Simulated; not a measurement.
**CdSeS4: from a guess to a relaxed structure**

Aim: relax a trial structure of CdSeS4 and see where it ends.

Computed with an electronic-structure code (DFT PBE, scalar-relativistic, plane waves, PAW, unless a step's input says otherwise).

**1. The system as given**

The structure is cubic, space group F-43m (No. 216). The conventional cell has a = 8.173 Å, b = 8.173 Å, c = 8.173 Å, α = 90.00°, β = 90.00°, γ = 90.00°. Around Cd (site symmetry -43m) lie 12 S at 3.39 Å and 4 Se at 3.54 Å. Se (site symmetry -43m) is surrounded by 12 S at 3.39 Å and 4 Cd at 3.54 Å. S (site symmetry 3m) has 6 S at 2.88 to 2.89 Å and 3 Se at 3.39 Å and 3 Cd at 3.39 Å in its first shell of neighbours.

Coordinates:

```
Cd Se S
1.0
     0.00000    4.08655    4.08655
     4.08655    0.00000    4.08655
     4.08655    4.08655    0.00000
Cd Se S
1 1 4
Cartesian
  0.0000 0.0000 0.0000
  2.0433 2.0433 2.0433
  5.1065 3.0666 3.0666
  3.0666 3.0666 5.1065
  3.0666 5.1065 3.0666
  5.1065 5.1065 5.1065
```

A structure generator made this guess: species swapped into a database cell of LuNi4Sn (F-43m, No. 216), with Cd on the Lu sites, S on the Ni sites and Se on the Sn sites. The dimensions are guesses.

**2. Probe: one point on a coarse mesh**

input.yaml

```yaml
crystal:
  lattice:
    - [0.0, 4.08654528, 4.08654528]
    - [4.08654528, 0.0, 4.08654528]
    - [4.08654528, 4.08654528, 0.0]
  atoms:
    - { symbol: Cd, position: [0.0, 0.0, 0.0] }
    - { symbol: Se, position: [0.25, 0.25, 0.25] }
    - { symbol: S, position: [0.12562102, 0.62479299, 0.62479299] }
    - { symbol: S, position: [0.62479299, 0.62479299, 0.12562102] }
    - { symbol: S, position: [0.62479299, 0.12562102, 0.62479299] }
    - { symbol: S, position: [0.62479299, 0.62479299, 0.62479299] }
basis:
  ecutwfc: 420
kpoints:
  mp_grid: { grid: [4, 4, 4] }
hamiltonian:
  xc: pbe
scf:
  occupations: { method: gaussian, width: 0.1 }
  lower_state_search: "off"
output:
  forces: true
  stress: true
  eigenvalues: true
```

On the command line:

```bash
$ dft run input.yaml --threads 1 --pin off --max-ram 2560MiB --backend cpu --events-out ev --progress --plain --runs-dir out
```

Standard output (excerpt; [...] marks lines left out):

```text
Warning: RAYON_NUM_THREADS=1 ignored (pool sized by the plan → 1); use --threads N
[...]
Pseudopotentials: kind: paw
Pseudopotential: Cd, paw, valence charge 20, recommended cutoff 420 eV (normal), Cd.paw
Pseudopotential: Se, paw, valence charge 16, recommended cutoff 420 eV (normal), Se.paw
Pseudopotential: S, paw, valence charge 6, recommended cutoff 420 eV (normal), S.paw
Functional definition: PBE
[...]
Crystal: 6 atoms, lattice volume = 136.489 Å³
Basis set: ecut = 420 eV, 2685 PW (Γ), exchange–correlation on 80×80×80 points (8 copies of the dense FFT grid, shifted against one another)
Bands: 36, of which v1, the nominal top of the filled ones, is band 30 counted from 1 (29 counted from 0)
Symmetry: 24 space group operations
[...]
SCF converged after 8 iterations
Free energy (F): -17325.514640 eV
[...]
E sigma→0 (E₀):  -17325.481284 eV
Entropy (-TS):   -0.066713 eV (-11.119 meV/atom)
Fermi energy:    6.705814 eV
[...]
--- Forces (eV/Å), atoms counted from 1 ---
  atom   1  Cd     0.00000000     0.00000000     0.00000000
  atom   2  Se     0.00000000    -0.00000000    -0.00000000
  atom   3  S     -0.05483835     0.05483835     0.05483835
  atom   4  S      0.05483835     0.05483835    -0.05483835
  atom   5  S      0.05483835    -0.05483835     0.05483835
  atom   6  S     -0.05483835    -0.05483835    -0.05483835
[...]
--- Stress (GPa, compression-positive) ---
       -7.456924       0.000000       0.000000
       -0.000000      -7.456924      -0.000000
        0.000000      -0.000000      -7.456924
  P = ⅓ Tr σ = -7.4569 GPa (-74.569 kbar)
--- Band table (eV; the first three rows and the last of 8) ---
[...]
```

It took 3 s on 1 thread of Arm Neoverse V2, shared host; peak memory 0.35 GiB.

Read-out: pressure -7.5 GPa, largest force 0.09 eV/Å, gap on this mesh none (metal). A cheap, loose relaxation comes first.

**3. Rough relaxation on the coarse mesh**

Edit input.yaml of step 2 so:

```diff
@@ -25 +25,6 @@
   eigenvalues: true
+relax:
+  adjacent_minimum: "off"
+  f_tol: 0.04
+  max_steps: 70
+  cell: { stress_tol: 0.4 }
```

On the command line:

```bash
$ dft run input.yaml --threads 1 --pin off --max-ram 2560MiB --backend cpu --events-out ev --progress --plain --runs-dir out
```

Standard output:

```text
Warning: RAYON_NUM_THREADS=1 ignored (pool sized by the plan → 1); use --threads N
Engine: dft, aarch64-unknown-linux-gnu
[... 5 set-up lines as earlier in the session ...]
  parameter kappa = 0.804
  parameter beta = 0.06672455060314922
  exchange = pbe_x(kappa = kappa, mu = beta*pi^2/3)
  correlation = pbe_c(beta = beta)
Crystal: 6 atoms, lattice volume = 136.489 Å³
Basis set: ecut = 420 eV, 2685 PW (Γ), exchange–correlation on 80×80×80 points (8 copies of the dense FFT grid, shifted against one another)
Bands: 36, of which v1, the nominal top of the filled ones, is band 30 counted from 1 (29 counted from 0)
[... 1 set-up line as earlier in the session ...]
Space group: F-43m (ITA 216), of the structure as read, at distance tolerance 5.1e-5 Å
k-points: 8 of 64 (time reversal used)
Non-local potential: Cd, projectors of the file, l = 0: 3, l = 1: 2, l = 2: 2, l = 3: 1
Non-local potential: Se, projectors of the file, l = 0: 2, l = 1: 2, l = 2: 3, l = 3: 1
Non-local potential: S, projectors of the file, l = 0: 2, l = 1: 2, l = 2: 2
PAW form: soft (Blöchl's): semilocal exchange-correlation on the pseudo side does not see the compensation charge
PAW one-centre angular grid: Cd, 590 points (default); XC on 64 Gauss nodes
PAW one-centre angular grid: Se, 590 points (default); XC on 64 Gauss nodes
PAW one-centre angular grid: S, 110 points (default); XC on 64 Gauss nodes
Initial density: superposition of atomic densities (neutral atoms: chi_scale 0, normalization atom), corrected by the library's trained network
Initial wavefunctions: pseudopotential atomic-orbital guess
Functional: x = pbe(κ = 0.804, μ = 0.2195149727645171), c = pbe(β = 0.06672455060314922)
SCF iter   1: F=—  HF=-17325.520229 eV  |F-HF|=—  |Δ(HF+E_count)|=         —  Δρ=2.92e-3  dr2=2.95e-2  ethr=1.77e-3  ⟨swp⟩=7.4  Hψ=1095  notcnv=0
preconditioner: auto → Kerker (q_TF=auto, 2.379 Å⁻¹)  [metal: Δε(μ)=0.054 eV  Ē_g=7.549 eV  σ=0.100 eV  W_gap=0.29  n_scr=26 (ndim 8)  ℏωp=20.6 eV  f_vac=0.000  D(μ)=13.43/eV (n_scr^D=168)]
SCF iter   2: F=—  HF=-17325.517806 eV  |F-HF|=—  |Δ(HF+E_count)|=   2.42e-3  Δρ=1.77e-3  dr2=1.27e-2  ethr=4.91e-5  ⟨swp⟩=1.0  Hψ=352  notcnv=0
SCF iter   3: F=—  HF=-17325.514875 eV  |F-HF|=—  |Δ(HF+E_count)|=   2.93e-3  Δρ=4.13e-4  dr2=6.83e-4  ethr=2.11e-5  ⟨swp⟩=2.0  Hψ=353  notcnv=0
SCF iter   4: F=—  HF=-17325.514732 eV  |F-HF|=—  |Δ(HF+E_count)|=   1.43e-4  Δρ=2.14e-4  dr2=9.79e-5  ethr=1.14e-6  ⟨swp⟩=2.1  Hψ=463  notcnv=0
SCF iter   5: F=—  HF=-17325.514640 eV  |F-HF|=—  |Δ(HF+E_count)|=   9.16e-5  Δρ=3.71e-5  dr2=1.42e-6  ethr=1.63e-7  ⟨swp⟩=3.0  Hψ=556  notcnv=0
SCF iter   6: F=—  HF=-17325.514640 eV  |F-HF|=—  |Δ(HF+E_count)|=   8.34e-8  Δρ=1.46e-5  dr2=4.73e-7  ethr=2.36e-9  ⟨swp⟩=2.0  Hψ=485  notcnv=0
SCF iter   7: F=—  HF=-17325.514640 eV  |F-HF|=—  |Δ(HF+E_count)|=   4.03e-8  Δρ=7.48e-6  dr2=1.32e-7  ethr=7.88e-10  ⟨swp⟩=2.9  Hψ=498  notcnv=0
SCF iter   8: F=-17325.514640 eV  HF=-17325.514640 eV  |F-HF|=8.56e-9  |Δ(HF+E_count)|=  5.24e-10  Δρ=2.14e-6  dr2=1.10e-8  ethr=1.67e-10  ⟨swp⟩=5.1  Hψ=916  notcnv=0
SCF 1 converged in 8 iterations: F = -17325.514640 eV  dr2 = 1.10e-8
relax step   1: F+E_penalty+E_count = -17325.51464047 eV  Δ(F+E_penalty+E_count) = +0.000e0 eV  max|allowed force component| = 5.484e-2 eV/Å  Δτ_max = 0.0000 Å  P = -7.457 GPa  Ω = 136.489 Å³  (8 SCF iters, dr2 threshold 1.00e-7 eV, accepted)
Crystal: 6 atoms, lattice volume = 117.083 Å³
Basis set: ecut = 420 eV, 2277 PW (Γ), exchange–correlation on 80×80×80 points (8 copies of the dense FFT grid, shifted against one another)
Initial density: handed on by an earlier stage of this run
Initial wavefunctions: those handed on with the density
iter 1 solved again at ethr=1.65e-4 eV; its pass at ethr=3.10e-3 eV (dr2=9.87e-2 eV) is discarded
SCF iter   1: F=—  HF=-17326.155882 eV  |F-HF|=—  |Δ(HF+E_count)|=         —  Δρ=5.49e-3  dr2=9.54e-2  ethr=1.65e-4  ⟨swp⟩=1.0  Hψ=1391  notcnv=0
preconditioner: auto → Kerker (q_TF=auto, 2.441 Å⁻¹)  [metal: Δε(μ)=0.049 eV  Ē_g=8.247 eV  σ=0.100 eV  W_gap=0.27  n_scr=26 (ndim 8)  ℏωp=22.2 eV  f_vac=0.000  D(μ)=10.92/eV (n_scr^D=136)]
SCF iter   2: F=—  HF=-17326.136908 eV  |F-HF|=—  |Δ(HF+E_count)|=   1.90e-2  Δρ=3.27e-3  dr2=3.71e-2  ethr=1.59e-4  ⟨swp⟩=1.9  Hψ=306  notcnv=0
SCF iter   3: F=—  HF=-17326.125714 eV  |F-HF|=—  |Δ(HF+E_count)|=   1.12e-2  Δρ=9.25e-4  dr2=3.25e-3  ethr=6.19e-5  ⟨swp⟩=2.1  Hψ=370  notcnv=0
SCF iter   4: F=—  HF=-17326.124747 eV  |F-HF|=—  |Δ(HF+E_count)|=   9.68e-4  Δρ=3.28e-4  dr2=1.13e-4  ethr=5.42e-6  ⟨swp⟩=2.0  Hψ=404  notcnv=0
SCF iter   5: F=—  HF=-17326.124797 eV  |F-HF|=—  |Δ(HF+E_count)|=   5.02e-5  Δρ=6.31e-5  dr2=6.95e-6  ethr=1.89e-7  ⟨swp⟩=2.9  Hψ=545  notcnv=0
SCF iter   6: F=—  HF=-17326.124797 eV  |F-HF|=—  |Δ(HF+E_count)|=   3.58e-7  Δρ=1.93e-5  dr2=4.85e-7  ethr=1.00e-9  ⟨swp⟩=4.9  Hψ=1337  notcnv=0
SCF iter   7: F=-17326.124797 eV  HF=-17326.124797 eV  |F-HF|=2.15e-8  |Δ(HF+E_count)|=   3.96e-7  Δρ=6.55e-6  dr2=7.82e-8  ethr=8.08e-10  ⟨swp⟩=5.0  Hψ=1000  notcnv=0
SCF 2 converged in 7 iterations: F = -17326.124797 eV  dr2 = 7.82e-8
relax step   2: F+E_penalty+E_count = -17326.12479672 eV  Δ(F+E_penalty+E_count) = -6.102e-1 eV  max|allowed force component| = 6.536e-2 eV/Å  Δτ_max = 0.0083 Å  P = -1.608 GPa  Ω = 117.083 Å³  energy of the carried Pulay correction = +2.108e-3 eV  (7 SCF iters, dr2 threshold 6.00e-7 eV, accepted)
Crystal: 6 atoms, lattice volume = 112.581 Å³
Basis set: ecut = 420 eV, 2229 PW (Γ), exchange–correlation on 80×80×80 points (8 copies of the dense FFT grid, shifted against one another)
iter 1 solved again at ethr=1.16e-5 eV; its pass at ethr=3.10e-3 eV (dr2=6.95e-3 eV) is discarded
SCF iter   1: F=—  HF=-17326.148417 eV  |F-HF|=—  |Δ(HF+E_count)|=         —  Δρ=1.59e-3  dr2=6.71e-3  ethr=1.16e-5  ⟨swp⟩=1.0  Hψ=1378  notcnv=0
preconditioner: auto → Kerker (q_TF=auto, 2.457 Å⁻¹)  [metal: Δε(μ)=0.069 eV  Ē_g=8.370 eV  σ=0.100 eV  W_gap=0.34  n_scr=26 (ndim 8)  ℏωp=22.7 eV  f_vac=0.000  D(μ)=10.96/eV (n_scr^D=136)]
SCF iter   2: F=—  HF=-17326.147254 eV  |F-HF|=—  |Δ(HF+E_count)|=   1.16e-3  Δρ=9.76e-4  dr2=2.67e-3  ethr=1.12e-5  ⟨swp⟩=1.1  Hψ=289  notcnv=0
SCF iter   3: F=—  HF=-17326.146544 eV  |F-HF|=—  |Δ(HF+E_count)|=   7.11e-4  Δρ=2.48e-4  dr2=2.09e-4  ethr=4.45e-6  ⟨swp⟩=2.2  Hψ=360  notcnv=0
SCF iter   4: F=—  HF=-17326.146529 eV  |F-HF|=—  |Δ(HF+E_count)|=   1.44e-5  Δρ=9.07e-5  dr2=7.98e-6  ethr=3.49e-7  ⟨swp⟩=2.0  Hψ=404  notcnv=0
iter 5 did not close the SCF: its close was put off for the readings that it lacked (scf_convergence_deferred on its scf_iter line)
SCF iter   5: F=-17326.146529 eV  HF=-17326.146530 eV  |F-HF|=2.52e-7  |Δ(HF+E_count)|=   3.59e-7  Δρ=1.52e-5  dr2=3.39e-7  ethr=1.33e-8  ⟨swp⟩=2.8  Hψ=544  notcnv=0
SCF iter   6: F=-17326.146529 eV  HF=-17326.146530 eV  |F-HF|=1.46e-7  |Δ(HF+E_count)|=   4.25e-8  Δρ=7.16e-6  dr2=1.29e-7  ethr=5.65e-10  ⟨swp⟩=3.2  Hψ=1137  notcnv=0
SCF 3 converged in 6 iterations: F = -17326.146529 eV  dr2 = 1.29e-7
relax step   3: F+E_penalty+E_count = -17326.14652947 eV  Δ(F+E_penalty+E_count) = -2.173e-2 eV  max|allowed force component| = 7.732e-2 eV/Å  Δτ_max = 0.0172 Å  P = +0.776 GPa  Ω = 112.581 Å³  energy of the carried Pulay correction = +2.644e-3 eV  (6 SCF iters, dr2 threshold 6.00e-7 eV, accepted)
[... 11 lines left out ...]
relax step   4: F+E_penalty+E_count = -17326.16733825 eV  Δ(F+E_penalty+E_count) = -2.081e-2 eV  max|allowed force component| = 1.112e-1 eV/Å  Δτ_max = 0.0289 Å  P = +0.566 GPa  Ω = 113.295 Å³  energy of the carried Pulay correction = +2.557e-3 eV  (6 SCF iters, dr2 threshold 6.00e-7 eV, accepted)
[... 11 lines left out ...]
relax step   5: F+E_penalty+E_count = -17326.31774216 eV  Δ(F+E_penalty+E_count) = -1.504e-1 eV  max|allowed force component| = 2.224e-1 eV/Å  Δτ_max = 0.1226 Å  P = +0.496 GPa  Ω = 116.682 Å³  energy of the carried Pulay correction = +2.155e-3 eV  (7 SCF iters, dr2 threshold 6.00e-7 eV, accepted)
[... 14 lines left out ...]
relax step   6: F+E_penalty+E_count = -17325.84804345 eV  Δ(F+E_penalty+E_count) = +4.697e-1 eV  max|allowed force component| = 1.593e0 eV/Å  Δτ_max = 0.1935 Å  P = +6.501 GPa  Ω = 121.079 Å³  energy of the carried Pulay correction = +1.648e-3 eV  (8 SCF iters, dr2 threshold 6.00e-7 eV, rejected (line search))
[... 13 lines left out ...]
relax step   7: F+E_penalty+E_count = -17326.36817043 eV  Δ(F+E_penalty+E_count) = -5.043e-2 eV  max|allowed force component| = 1.988e-1 eV/Å  Δτ_max = 0.0378 Å  P = -0.664 GPa  Ω = 120.864 Å³  energy of the carried Pulay correction = +1.672e-3 eV  (9 SCF iters, accepted)
[... 11 lines left out ...]
relax step   8: F+E_penalty+E_count = -17326.38169000 eV  Δ(F+E_penalty+E_count) = -1.352e-2 eV  max|allowed force component| = 1.242e-1 eV/Å  Δτ_max = 0.0621 Å  P = -0.151 GPa  Ω = 124.199 Å³  energy of the carried Pulay correction = +1.298e-3 eV  (7 SCF iters, dr2 threshold 6.00e-7 eV, accepted)
[... 10 lines left out ...]
relax step   9: F+E_penalty+E_count = -17326.39283744 eV  Δ(F+E_penalty+E_count) = -1.115e-2 eV  max|allowed force component| = 2.000e-3 eV/Å  Δτ_max = 0.0227 Å  P = -0.166 GPa  Ω = 122.354 Å³  energy of the carried Pulay correction = +1.504e-3 eV  (6 SCF iters, dr2 threshold 6.00e-7 eV, accepted)
Initial wavefunctions: pseudopotential atomic-orbital guess (no wavefunctions were taken with the density)
iter 1 solved again at ethr=4.37e-7 eV; its pass at ethr=3.10e-3 eV (dr2=2.62e-4 eV) is discarded
SCF iter   1: F=—  HF=-17326.391323 eV  |F-HF|=—  |Δ(HF+E_count)|=         —  Δρ=1.42e-4  dr2=4.18e-6  ethr=4.37e-7  ⟨swp⟩=3.0  Hψ=1861  notcnv=0
preconditioner: auto → Kerker (q_TF=auto, 2.423 Å⁻¹)  [metal: Δε(μ)=0.062 eV  Ē_g=8.447 eV  σ=0.100 eV  W_gap=0.31  n_scr=26 (ndim 8)  ℏωp=21.8 eV  f_vac=0.000  D(μ)=5.24/eV (n_scr^D=58)]
SCF iter   2: F=—  HF=-17326.391314 eV  |F-HF|=—  |Δ(HF+E_count)|=   9.38e-6  Δρ=6.67e-5  dr2=1.09e-6  ethr=6.97e-9  ⟨swp⟩=2.0  Hψ=460  notcnv=0
SCF iter   3: F=—  HF=-17326.391315 eV  |F-HF|=—  |Δ(HF+E_count)|=   1.16e-6  Δρ=1.98e-5  dr2=1.75e-7  ethr=1.81e-9  ⟨swp⟩=2.0  Hψ=373  notcnv=0
SCF iter   4: F=—  HF=-17326.391315 eV  |F-HF|=—  |Δ(HF+E_count)|=   6.60e-8  Δρ=2.15e-6  dr2=5.36e-9  ethr=2.91e-10  ⟨swp⟩=2.0  Hψ=398  notcnv=0
iter 5 did not close the SCF: its close was put off for the readings that it lacked (scf_convergence_deferred on its scf_iter line)
SCF iter   5: F=-17326.391315 eV  HF=-17326.391315 eV  |F-HF|=2.02e-9  |Δ(HF+E_count)|=  5.38e-10  Δρ=6.34e-7  dr2=1.50e-9  ethr=8.93e-12  ⟨swp⟩=2.0  Hψ=508  notcnv=0
SCF iter   6: F=-17326.391315 eV  HF=-17326.391315 eV  |F-HF|=5.82e-11  |Δ(HF+E_count)|=  6.40e-10  Δρ=2.40e-7  dr2=1.34e-10  ethr=2.50e-12  ⟨swp⟩=2.0  Hψ=954  notcnv=0
SCF 10 converged in 6 iterations: F = -17326.391315 eV  dr2 = 1.34e-10
relax step  10: F+E_penalty+E_count = -17326.39131504 eV  Δ(F+E_penalty+E_count) = +1.522e-3 eV  max|allowed force component| = 1.945e-3 eV/Å  Δτ_max = 0.0000 Å  P = -0.167 GPa  Ω = 122.354 Å³  stress off target by 1.67e-1 GPa  SCF on the basis re-selected at this cell (its energy is not comparable with the rows above)  (6 SCF iters)
basis re-selected at this cell: Δ(F+E_penalty+E_count) = +1.522e-3 eV, ΔP = -0.001 GPa vs the last step (what re-selecting the basis moved, of the pressure what is left beyond the Pulay correction that the steps carried, after the strain that the cell walked since its last selection, with what the two solves' SCF thresholds leave and, on support functions, any second-order correction that the steps lacked; it is no measure of the basis error at this ecutwfc). This SCF's stress stands 1.67e-1 GPa from its target on what of the cell is left free (relax.cell.stress_tol is 4.00e-1 GPa) and its largest allowed force component is 1.95e-3 eV/Å (relax.f_tol is 4.00e-2 eV/Å): within both
SCF converged after 6 iterations
Free energy (F): -17326.391315 eV
Harris-Foulkes:  -17326.391315 eV  (|F-HF|=5.82e-11)
Internal energy: -17326.365135 eV  (E = F + TS)
E sigma→0 (E₀):  -17326.378225 eV
Entropy (-TS):   -0.026180 eV (-4.363 meV/atom)
Fermi energy:    8.527530 eV
--- Per-component energies (eV) ---
  E_band       = -833.662590
  E_kinetic    = 1039.404969
  E_local      = -6636.422448  (includes V_loc(G=0)·N_el)
  E_nonlocal   = -443.844910
  E_hartree    = 3105.988781
  E_xc         = -662.571038
  E_vxc        = -660.670450  (∫ρ·V_xc dr)
  E_paw        = -8396.635293  (= ΣΔE_a)
  E_vpaw       = -344.107324  (= ΣTr[D̂ρ^β])
  E_aug_tail   = -0.000595  (compensation charges beyond the density's cutoff)
  E_ewald      = -5332.284601
  E_smearing   = -0.026180  (= −TS)
  E_closure    = -0.000000  (closes the sum)
  Σ components = -17326.391315   (vs F -17326.391315, Δ=0.00e0)
--- Forces (eV/Å), atoms counted from 1 ---
  atom   1  Cd    -0.00000000     0.00000000     0.00000000
  atom   2  Se     0.00000000    -0.00000000    -0.00000000
  atom   3  S     -0.00194522     0.00194522     0.00194522
  atom   4  S      0.00194522     0.00194522    -0.00194522
  atom   5  S      0.00194522    -0.00194522     0.00194522
  atom   6  S     -0.00194522    -0.00194522    -0.00194522
  max |Σ_I F_I| component: 5.55e-16 eV/Å
--- Stress (GPa, compression-positive) ---
       -0.167199       0.000000       0.000000
        0.000000      -0.167199      -0.000000
        0.000000      -0.000000      -0.167199
  P = ⅓ Tr σ = -0.1672 GPa (-1.672 kbar)
--- Band table (eV; the first three rows and the last of 8) ---
  k-point 0: bands = ["-93.7401", "-54.8078", "-54.8078", "-54.8078", "-38.9135", "-38.9135", "-38.9135", "-38.9118", "-38.9118", "-8.5578", "-3.6165", "-3.6165", "-3.6165", "-3.3559", "0.2866", "0.2866", "0.2987", "0.2987", "0.2987", "0.7485", "2.8170", "2.8170", "2.8170", "4.5292", "4.5292", "7.1227", "7.1227", "7.1227", "7.8007", "9.4149", "9.4149", "9.4149", "10.3223", "10.3223", "10.3223", "13.5589"]
  k-point 1: bands = ["-93.7401", "-54.8078", "-54.8078", "-54.8078", "-38.9135", "-38.9135", "-38.9135", "-38.9118", "-38.9118", "-8.4316", "-4.2448", "-3.6649", "-3.6649", "-3.2991", "0.2992", "0.2992", "0.3665", "0.3679", "0.3679", "1.3778", "3.0011", "3.0011", "3.2255", "4.3923", "4.3923", "6.4432", "7.3706", "7.3706", "7.9383", "8.7012", "8.7012", "9.4358", "10.1533", "10.4380", "10.4380", "12.5355"]
  k-point 2: bands = ["-93.7401", "-54.8078", "-54.8078", "-54.8078", "-38.9135", "-38.9135", "-38.9135", "-38.9118", "-38.9118", "-8.2870", "-4.7230", "-3.7114", "-3.7114", "-3.3335", "0.3531", "0.3531", "0.3873", "0.3943", "0.3943", "1.9601", "3.0456", "3.0456", "3.9383", "4.7304", "4.7304", "5.8362", "6.6530", "6.6530", "7.6586", "8.7531", "8.7531", "9.3507", "9.4569", "10.6254", "10.6254", "13.8435"]
  k-point 7: bands = ["-93.7401", "-54.8078", "-54.8078", "-54.8078", "-38.9135", "-38.9135", "-38.9135", "-38.9118", "-38.9118", "-8.1932", "-4.6200", "-4.3377", "-3.8307", "-3.0417", "0.3467", "0.3588", "0.3647", "0.3695", "0.4068", "2.7266", "2.9440", "3.0689", "4.2515", "4.2816", "4.7597", "6.2300", "7.0350", "7.1605", "7.7998", "8.5293", "8.6953", "8.9605", "9.1943", "9.2106", "9.9526", "12.9318"]
--- Relaxed structure (9 steps of the walk, 8 accepted, 1 SCFs on fresh bases) ---
  F+E_penalty+E_count = -17326.39131504 eV   max|allowed force component| = 1.945e-3 eV/Å   (the final SCF, on the basis selected at the relaxed cell)
  cell:  # Å, volume = 122.3537 Å³
    - [-1.7659772638941424e-32, 3.9402973917588975, 3.9402973917588975]
    - [3.9402973917588975, -1.1192858734528524e-32, 3.9402973917588975]
    - [3.9402973917588975, 3.9402973917588975, -1.59697702617173e-32]
  atoms:
    - { symbol: Cd, position: [5.446352060504186e-18, 5.37560267207958e-18, 6.330719415811786e-18] }
    - { symbol: Se, position: [0.24999999999999997, 0.24999999999999997, 0.24999999999999997] }
    - { symbol: S, position: [0.1794860454061168, 0.6068379848646276, 0.6068379848646276] }
    - { symbol: S, position: [0.6068379848646276, 0.6068379848646276, 0.1794860454061168] }
    - { symbol: S, position: [0.6068379848646276, 0.1794860454061168, 0.6068379848646276] }
    - { symbol: S, position: [0.6068379848646276, 0.6068379848646276, 0.6068379848646276] }
```

It took 33 s on 1 thread of Arm Neoverse V2, shared host; peak memory 0.37 GiB.

Step by step:

```csv
step,energy from step 1 (eV/cell),largest force component (eV/Å),pressure (GPa),volume (Å³)
1,0.0000,0.0548,-7.46,136.49
2,-0.6102,0.0654,-1.61,117.08
3,-0.6319,0.0773,0.78,112.58
4,-0.6527,0.1112,0.57,113.30
5,-0.8031,0.2224,0.50,116.68
6,-0.3334,1.5930,6.50,121.08
7,-0.8535,0.1988,-0.66,120.86
8,-0.8670,0.1242,-0.15,124.20
9,-0.8782,0.0020,-0.17,122.35
10,-0.8767,0.0019,-0.17,122.35
```

Step 1 is the start. Step 10 repeats the geometry before it on a plane-wave basis chosen anew for that cell, so its energy need not be comparable with the rows above. Step 6 was tried and not accepted.

Lengths and angles in the start's conventional setting:

|  | before | after | change |
| --- | --- | --- | --- |
| a (Å) | 8.173 | 7.881 | -3.6 % |
| b (Å) | 8.173 | 7.881 | -3.6 % |
| c (Å) | 8.173 | 7.881 | -3.6 % |
| volume (Å³/atom) | 22.75 | 20.39 | -10.4 % |
| shortest distance (Å) | 2.885 | 2.381 | -17.5 % |
| space group (0.01 Å) | F-43m | F-43m | same |

Forces and stress were held to the start's 24 operations: a distortion of lower symmetry was not tested.

[end of part 1 of 3]
